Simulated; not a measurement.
# Ta in [Xe] 4f14 5d3 6s2: an all-electron calculation

What are the levels of neutral tantalum, how large are its shells, and how does its energy divide?

Method: scalar-relativistic Kohn-Sham, BLYP, spin-unpolarised, spherical densities, finite nucleus. Code: a radial shooting solver on a logarithmic mesh, Libxc functionals.

## Step 1: The system

```
element            : tantalum (Z = 73)
charge             : 0
electrons          : 73
configuration      : [Xe] 4f14 5d3 6s2
nuclear rms radius : 5.3507 fm
```

The outer shells:

Ta
```
[Xe] core
4f [↑↓][↑↓][↑↓][↑↓][↑↓][↑↓][↑↓]
5d [↑ ][↑ ][↑ ][  ][  ]
6s [↑↓]
```

## Step 2: The run

Input:

```text
Z 73
configuration [Xe] 4f14 5d3 6s2 6p0 7s0
relativity scalar-relativistic
functional b88,lyp
spin unpolarised
nucleus finite rms 5.3507 fm
c 137.035999084
```

Q: Predict the outcome of this run.

As calculated:

```
                        quantity                value
                    total energy  -15603.2176 hartree
exchange-correlation share of it               2.03 %
                            −T/E               1.0984
          highest occupied level        5d, -3.453 eV
    most extended occupied level  6s, <r> = 3.31 bohr
 radius at density 0.001 e/bohr³            4.90 bohr
    maxima of the radial density                    4
         ionisation energy, NIST      7.550 (exp.) eV
```

6 principal shells are occupied and 4 maxima appear in the radial density; where shells overlap, one shows as a shoulder or not at all. −T/E is 1.098: with relativity the kinetic term as defined here no longer equals −E. The top level binds by 3.453 eV, 46 % of the NIST ionisation energy of 7.550 eV; the potential of a semilocal functional falls off too fast, so its top eigenvalue is too shallow. Spin polarisation and multiplet splitting are left out. Spin-orbit splitting is averaged out at the scalar-relativistic level.

**Sources of the measured values.**

From NIST: ionisation energy of Ta 7.54957 eV.

The run behind this needed 0.18 s (wall time) on one thread (processor not recorded).
